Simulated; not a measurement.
**HfHF3: one candidate of a structure search**

The task: take a trial cell of HfHF3 to zero force and stress.

Computed with an electronic-structure code (DFT PBE, scalar-relativistic, plane waves, PAW, unless a step's input says otherwise).

1 further run of the same task is left out (it didn't finish). Runs told in other sessions of the task aren't counted.

## 1. The system as given

The structure is tetragonal, space group P4mm (No. 99). Conventional cell: a = 3.932 Å, b = 3.932 Å, c = 4.025 Å, α = 90.00°, β = 90.00°, γ = 90.00°. Hf (site symmetry 4mm) is surrounded by 8 F at 2.52 to 2.80 Å. Around H (site symmetry 4mm) lie 6 F at 1.91 to 2.12 Å. F (site symmetry 4mm) has 2 H at 1.91 to 2.12 Å and 4 F at 2.73 Å and 4 Hf at 2.80 Å in its first shell of neighbours. F (site symmetry 2mm) has 2 H at 1.98 Å and 2 Hf at 2.52 Å in its first shell of neighbours.

Structure file:

```cif
data_structure
_symmetry_space_group_name_H-M 'P4mm'
_symmetry_Int_Tables_number 99
_cell_length_a 3.9322
_cell_length_b 3.9322
_cell_length_c 4.0246
_cell_angle_alpha 90.000
_cell_angle_beta 90.000
_cell_angle_gamma 90.000
_cell_volume 62.23
loop_
_atom_site_label
_atom_site_type_symbol
_atom_site_symmetry_multiplicity
_atom_site_Wyckoff_symbol
_atom_site_fract_x
_atom_site_fract_y
_atom_site_fract_z
_atom_site_occupancy
Hf1 Hf 1 b 0.50000 0.50000 0.55898 1
H1 H 1 a 0.00000 0.00000 0.00460 1
F1 F 1 a 0.00000 0.00000 0.47900 1
F2 F 2 c 0.50000 0.00000 0.95071 1
```

A structure generator made this guess: species swapped into a database cell of SrZrO3 (P4mm, No. 99), with Hf on the Sr sites, H on the Zr sites and F on the O sites. Its size is a rough estimate.

## 2. Probe: one point on a coarse mesh

The input, input.yaml:

```yaml
crystal:
  lattice:
    - [3.93221999, 0.0, 0.0]
    - [0.0, 3.93221999, 0.0]
    - [0.0, 0.0, 4.02459999]
  atoms:
    - { symbol: Hf, position: [0.5, 0.5, 0.55898398] }
    - { symbol: H, position: [0.0, 0.0, 0.004599] }
    - { symbol: F, position: [0.0, 0.0, 0.479002] }
    - { symbol: F, position: [0.5, 0.0, 0.95070797] }
    - { symbol: F, position: [0.0, 0.5, 0.95070797] }
basis:
  ecutwfc: 420
kpoints:
  mp_grid: { grid: [4, 4, 4] }
hamiltonian:
  xc: pbe
scf:
  occupations: { method: gaussian, width: 0.1 }
  lower_state_search: "off"
output:
  forces: true
  stress: true
  eigenvalues: true
```

Run with:

```
> dft run input.yaml --threads 1 --pin off --max-ram 2560MiB --backend cpu --events-out ev --progress --plain --runs-dir out
```

The log of the run (excerpt; [...] marks lines left out):

```text
Warning: RAYON_NUM_THREADS=1 ignored (pool sized by the plan → 1); use --threads N
[...]
Pseudopotentials: kind: paw
Pseudopotential: Hf, paw, valence charge 26, recommended cutoff 420 eV (normal), Hf.paw
Pseudopotential: H, paw, valence charge 1, recommended cutoff 420 eV (normal), H.paw
Pseudopotential: F, paw, valence charge 7, recommended cutoff 420 eV (normal), F.paw
Functional definition: PBE
[...]
Crystal: 5 atoms, lattice volume = 62.230 Å³
Basis set: ecut = 420 eV, 1221 PW (Γ), exchange–correlation on 54×54×54 points (8 copies of the dense FFT grid, shifted against one another)
Bands: 29, of which v1, the nominal top of the filled ones, is band 24 counted from 1 (23 counted from 0)
Symmetry: 8 space group operations
[...]
SCF converged after 8 iterations
Free energy (F): -18159.370084 eV
[...]
E sigma→0 (E₀):  -18159.362869 eV
Entropy (-TS):   -0.014430 eV (-2.886 meV/atom)
Fermi energy:    10.305719 eV
[...]
--- Forces (eV/Å), atoms counted from 1 ---
  atom   1  Hf    -0.00000000     0.00000000     2.15147788
  atom   2  H     -0.00000000     0.00000000     0.24746157
  atom   3  F      0.00000000     0.00000000    -0.37276484
  atom   4  F      0.00000000     0.00000000    -1.01318367
  atom   5  F     -0.00000000     0.00000000    -1.01318367
[...]
--- Stress (GPa, compression-positive) ---
      -17.495994       0.000000      -0.000000
        0.000000     -17.495994       0.000000
       -0.000000       0.000000     -17.397915
  P = ⅓ Tr σ = -17.4633 GPa (-174.633 kbar)
--- Band table (eV; the first three rows and the last of 18) ---
[...]
```

Wall time 3.4 s (1 thread of Arm Neoverse V1, shared host); peak memory 0.32 GiB.

The probe gives pressure -17.5 GPa, largest force 2.15 eV/Å, gap on this mesh none (metal). A cheap, loose relaxation comes first.

(Continued in part 2 of 4.)
